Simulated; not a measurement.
# AlBrH₃NOSi: single points with varied inputs, part 2 of 2

Gaussian basis; the settings change from run to run. Earlier steps stand in the parts before.

## 7. B97M-V/def2-SVP

Options: high accuracy.

in.yaml reads:

```yaml
crystal:
  periodic: [false, false, false]
  atoms:
    - {symbol: N, position_ang: [-0.477810, 0.730436, 1.391545]}
    - {symbol: Si, position_ang: [0.376186, -0.084464, 0.180699]}
    - {symbol: Br, position_ang: [2.121282, -0.943785, 1.277097]}
    - {symbol: O, position_ang: [-0.499214, -1.176244, -0.711090]}
    - {symbol: Al, position_ang: [0.119014, -0.262989, -2.076154]}
    - {symbol: H, position_ang: [-1.327425, 1.237223, 1.209361]}
    - {symbol: H, position_ang: [-0.079185, 0.919451, 2.295018]}
    - {symbol: H, position_ang: [-0.140747, -0.476728, -3.622174]}
basis:
  gaussian: {orbitals: def2-SVP}
hamiltonian: {xc: {name: B97M-V}}
accuracy: high
output: {forces: true}
```

Started as:

```console
$ dft run in.yaml --threads 4 --pin off --events-out ev --progress --plain --max-ram 10444MiB
```

The log of the run:

```text
Functional definition: B97M-V
  name "B97M-V"
  cite "Mardirossian & Head-Gordon, J. Chem. Phys. 142, 074111 (2015) doi:10.1063/1.4907719"
  cite "Becke, J. Chem. Phys. 107, 8554 (1997) doi:10.1063/1.475007"
  cite "Vydrov & Van Voorhis, J. Chem. Phys. 133, 244103 (2010) doi:10.1063/1.3521275"
  # Of w^i u^j: cxij and so on, Table III.
  parameter cx00 = 1.000
  parameter cx01 = 1.308
  parameter cx02 = 1.901
  parameter cx10 = 0.416
  parameter cx11 = 3.070
  parameter css00 = 1.000
  parameter css02 = -1.855
  parameter css10 = -5.668
  parameter css32 = -20.497
  parameter css42 = -20.364
  parameter cos00 = 1.000
  parameter cos01 = 1.573
  parameter cos03 = -6.298
  parameter cos10 = 2.535
  parameter cos32 = -6.427
  parameter b = 6.0
  parameter c = 0.01
  gx(w, u) = cx00 + cx01*u + cx02*u^2 + (cx10 + cx11*u)*w
  gss(w, u) = css00 + css02*u^2 + css10*w + (css32*w^3 + css42*w^4)*u^2
  gos(w, u) = cos00 + cos01*u + cos03*u^3 + cos10*w + cos32*w^3*u^2
  exchange = spin_sum(e_x_unif_s*gx(b97_w, b97_u_x))
  correlation = spin_sum(e_c_pw_mod_same_spin*gss(b97_w, b97_u_same))
      + integral(e_c_pw_mod_opposite_spin*gos(b97_w_opposite, b97_u_opposite)) + vv10(b, c)
2245 factors; integrals over basis functions are off by at most 9.9e-9 eV
mean field evaluation 1: about -88065.0783 eV, gradient 7.7e1 eV
mean field evaluation 2: about -87952.8601 eV, gradient 2.0e2 eV
mean field evaluation 4: about -88075.4532 eV, gradient 2.6e1 eV
mean field evaluation 8: about -88076.8553 eV, gradient 8.1e-1 eV
mean field evaluation 16: about -88076.8549 eV, gradient 9.0e-5 eV
mean field -88076.85486361 eV, -3236.7647156012 hartree, gradient 4.2e-8 eV, S^2 0.000000; 0 other end points of the search recorded, 0 dependent functions left out
the calculation of the forces begins
reference -88076.85486969 eV, -3236.7647158245 hartree; 40, 40 occupied and 71, 71 virtual orbitals, 2245 factors
Total energy: -88076.85486969 eV, -3236.7647158245 hartree
Atom 0 at    -0.477810     0.730436     1.391545 Å, force    -0.063833    -0.050344     0.056279 eV/Å
Atom 1 at     0.376186    -0.084464     0.180699 Å, force     0.444446     0.324162     0.221229 eV/Å
Atom 2 at     2.121282    -0.943785     1.277097 Å, force     0.045527    -0.033652     0.024014 eV/Å
Atom 3 at    -0.499214    -1.176244    -0.711090 Å, force    -0.442981    -0.579369    -0.109041 eV/Å
Atom 4 at     0.119014    -0.262989    -2.076154 Å, force     0.142229     0.194861    -0.366097 eV/Å
Atom 5 at    -1.327425     1.237223     1.209361 Å, force    -0.118770     0.107240     0.017593 eV/Å
Atom 6 at    -0.079185     0.919451     2.295018 Å, force     0.022354     0.072725     0.148195 eV/Å
Atom 7 at    -0.140747    -0.476728    -3.622174 Å, force    -0.028972    -0.035622     0.007829 eV/Å
Dipole moment:    -0.230300     0.500573    -0.091556 e Å
```

It took 16 s on 4 threads, shared host; peak memory 0.64 GiB.

Largest force 0.737 eV/Å, dipole 2.68 D.

## 8. rPW86-PBE/def2-TZVPP

Options: D3(BJ) dispersion, relativity set to scalar, high accuracy, the search for lower states set to off.

Edit in.yaml of step 7 so:

```diff
@@ -12,5 +12,5 @@
 basis:
-  gaussian: {orbitals: def2-SVP}
-hamiltonian: {xc: {name: B97M-V}}
+  gaussian: {orbitals: def2-TZVPP}
+hamiltonian: {xc: {name: rPW86-PBE}, dispersion: d3bj, pseudopotentials: {relativity: scalar}}
 accuracy: high
-output: {forces: true}
+scf: {lower_state_search: off}
```

Launched as before.

The log of the run:

```text
Functional definition: rPW86-PBE
  name "rPW86-PBE"
  cite "Murray, Lee & Langreth, J. Chem. Theory Comput. 5, 2754 (2009) doi:10.1021/ct900365q"
  cite "Perdew, Burke & Ernzerhof, Phys. Rev. Lett. 77, 3865 (1996) doi:10.1103/PhysRevLett.77.3865"
  parent pbe
  exchange = rpw86_x
  correlation = pbe_c
these checks for a lower state are left out or cut short: stability, starts, cluster_reference, orbital_swaps, neighbouring_geometries, increment
3878 factors; integrals over basis functions are off by at most 3.0e-8 eV
mean field evaluation 1: about -88837.6554 eV, gradient 1.1e2 eV
mean field evaluation 2: about -88626.3522 eV, gradient 2.6e2 eV
mean field evaluation 4: about -88853.4579 eV, gradient 5.0e1 eV
mean field evaluation 8: about -88857.9627 eV, gradient 8.9e-1 eV
mean field evaluation 16: about -88857.9587 eV, gradient 1.3e-3 eV
mean field -88857.95869371 eV, -3265.4697519061 hartree, gradient 4.3e-8 eV, S^2 0.000000; 0 other end points of the search recorded, 0 dependent functions left out
reference -88857.95870743 eV, -3265.4697524103 hartree; 40, 40 occupied and 196, 196 virtual orbitals, 3878 factors
Total energy: -88858.17338817 eV, -3265.4776417819 hartree
Relativity: scalar
Checks for a lower state left out: stability, starts, cluster_reference, orbital_swaps, neighbouring_geometries, increment
```

Wall time 9 s (4 threads, shared host); peak memory 1.1 GiB.

## 9. LC-wPBE/def2-mTZVPP

Edit in.yaml of step 8 so:

```diff
@@ -12,5 +12,3 @@
 basis:
-  gaussian: {orbitals: def2-TZVPP}
-hamiltonian: {xc: {name: rPW86-PBE}, dispersion: d3bj, pseudopotentials: {relativity: scalar}}
-accuracy: high
-scf: {lower_state_search: off}
+  gaussian: {orbitals: def2-mTZVPP}
+hamiltonian: {xc: {name: LC-wPBE}}
```

The command is unchanged.

The log of the run:

```text
Functional definition: LC-wPBE
  name "LC-wPBE"
  cite "Vydrov & Scuseria, J. Chem. Phys. 125, 234109 (2006) doi:10.1063/1.2409292"
  cite "Heyd & Scuseria, J. Chem. Phys. 120, 7274 (2004) doi:10.1063/1.1668634"
  cite "Ernzerhof & Perdew, J. Chem. Phys. 109, 3313 (1998) doi:10.1063/1.476928"
  cite "Perdew, Burke & Ernzerhof, Phys. Rev. Lett. 77, 3865 (1996) doi:10.1103/PhysRevLett.77.3865"
  parent pbe
  parameter omega = 0.4/bohr
  exchange = pbe_x_sr(omega) + exact_x_lr(omega)
  correlation = pbe_c
1320 factors; their error is unknown
505 factors; integrals over basis functions are off by at most 1.9e-5 eV
mean field evaluation 1: about -88085.0892 eV, gradient 7.4e1 eV
mean field evaluation 2: about -88076.6513 eV, gradient 1.0e2 eV
mean field evaluation 4: about -88094.6772 eV, gradient 5.4e0 eV
mean field evaluation 8: about -88094.7356 eV, gradient 1.1e-1 eV
mean field evaluation 16: about -88094.6900 eV, gradient 2.1e-4 eV
mean field -88094.69001391 eV, -3237.4201452857 hartree, gradient 3.8e-5 eV, S^2 0.000000; 0 other end points of the search recorded, 0 dependent functions left out
reference -88094.69001392 eV, -3237.4201452860 hartree; 40, 40 occupied and 108, 108 virtual orbitals, 1320 factors
Total energy: -88094.69001392 eV, -3237.4201452860 hartree
```

It took 1.3 s on 4 threads, shared host.

## 10. wB97/x2c-TZVPPall

Set apart from the defaults: atoms shaken by 0.03 Å, relativity set to none, the search for lower states set to light.

in.yaml reads:

```yaml
crystal:
  periodic: [false, false, false]
  atoms:
    - {symbol: N, position_ang: [-0.519065, 0.733977, 1.408929]}
    - {symbol: Si, position_ang: [0.390384, -0.108490, 0.174554]}
    - {symbol: Br, position_ang: [2.143271, -0.980297, 1.237573]}
    - {symbol: O, position_ang: [-0.520763, -1.161162, -0.730681]}
    - {symbol: Al, position_ang: [0.146776, -0.284696, -2.090906]}
    - {symbol: H, position_ang: [-1.290405, 1.260808, 1.134877]}
    - {symbol: H, position_ang: [-0.091061, 0.938875, 2.297389]}
    - {symbol: H, position_ang: [-0.170226, -0.440861, -3.660668]}
basis:
  gaussian: {orbitals: x2c-TZVPPall}
hamiltonian: {xc: {name: wB97}, pseudopotentials: {relativity: none}}
scf: {lower_state_search: light}
```

The command is unchanged.

The log of the run:

```text
Functional definition: wB97
  name "wB97"
  cite "Chai & Head-Gordon, J. Chem. Phys. 128, 084106 (2008) doi:10.1063/1.2834918"
  cite "Becke, J. Chem. Phys. 107, 8554 (1997) doi:10.1063/1.475007"
  parameter omega = 0.4/bohr
  parameter cx1 = 1.13116
  parameter cx2 = -2.74915
  parameter cx3 = 12.0900
  parameter cx4 = -5.71642
  parameter css1 = -2.55352
  parameter css2 = 11.8926
  parameter css3 = -26.9452
  parameter css4 = 17.0927
  parameter cos1 = 3.99051
  parameter cos2 = -17.0066
  parameter cos3 = 1.07292
  parameter cos4 = 8.88211
  # The coefficients of nought are those of the uniform gas.
  exchange = spin_sum(e_x_unif_sr(omega)*poly(b97_u_x, 1, cx1, cx2, cx3, cx4)) + exact_x_lr(omega)
  correlation = spin_sum(e_c_pw_same_spin*poly(b97_u_same, 1, css1, css2, css3, css4))
      + integral(e_c_pw_opposite_spin*poly(b97_u_opposite, 1, cos1, cos2, cos3, cos4))
1430 factors; their error is unknown
430 factors; integrals over basis functions are off by at most 3.8e-5 eV
mean field evaluation 1: about -87669.7278 eV, gradient 7.4e1 eV
mean field evaluation 2: about -87662.4345 eV, gradient 9.8e1 eV
mean field evaluation 4: about -87679.5640 eV, gradient 5.3e0 eV
mean field evaluation 8: about -87679.6289 eV, gradient 1.2e-1 eV
mean field evaluation 16: about -87679.6051 eV, gradient 2.8e-4 eV
mean field -87679.60511896 eV, -3222.1660567510 hartree, gradient 5.3e-5 eV, S^2 0.000000; 0 other end points of the search recorded, 0 dependent functions left out
reference -87679.60510706 eV, -3222.1660563136 hartree; 40, 40 occupied and 196, 196 virtual orbitals, 1430 factors
WARN: the results are in doubt because the basis set is contracted for relativity, which is off
Total energy: -87679.60510706 eV, -3222.1660563136 hartree
In doubt: the basis set is contracted for relativity, which is off
```

It took 3.5 s on 4 threads, shared host; peak memory 0.56 GiB.

## 11. All runs side by side

```csv
level,charge,multiplicity,geometry,functions,energy (eV),time
SVWN5/cc-pVTZ,0,1,shaken,213,-87928.871,1.2 s
wPBEh/cc-pVTZ-DK,0,1,relaxed,213,-88999.546,2.6 s
B2PLYP/6-31G,0,3,shaken,79,-88067.915,1.9 s
BCCD(T)/def2-mTZVP,0,1,relaxed,132,-88035.891,7.5 s
wB97X-V/def2-TZVPP,1,2,relaxed,236,-88093.991,11 s
B97M-V/def2-SVP,0,1,relaxed,111,-88076.855,16 s
rPW86-PBE/def2-TZVPP,0,1,relaxed,236,-88858.173,9 s
LC-wPBE/def2-mTZVPP,0,1,relaxed,148,-88094.690,1.3 s
wB97/x2c-TZVPPall,0,1,shaken,236,-87679.605,3.5 s
```

## 12. What came out

This closing draws on all 2 parts.

```
                                         quantity                  value
                                             runs                      9
                                         quickest   SVWN5/cc-pVTZ, 1.2 s
                                          slowest  B97M-V/def2-SVP, 16 s
spread of total energies, same state and geometry               963.7 eV
                  dipole, same state and geometry         2.68 to 2.72 D
```

**Reading.** B97M-V/def2-SVP took 13 times as long as SVWN5/cc-pVTZ. The jobs differ in tasks and options as well as level. The totals spread over 964 eV; they can't be compared across methods or bases. Some of these runs are scalar-relativistic and others not, which shifts the totals of all-electron atoms past neon by eV; core potentials, where a basis has them, take the core out of the total altogether. At the PBE0-D4/def2-TZVP geometry and in the same state, runs without warnings or point charges leave forces up to 0.74 eV/Å (B97M-V/def2-SVP), against 8.3 eV/Å where the atoms were moved.
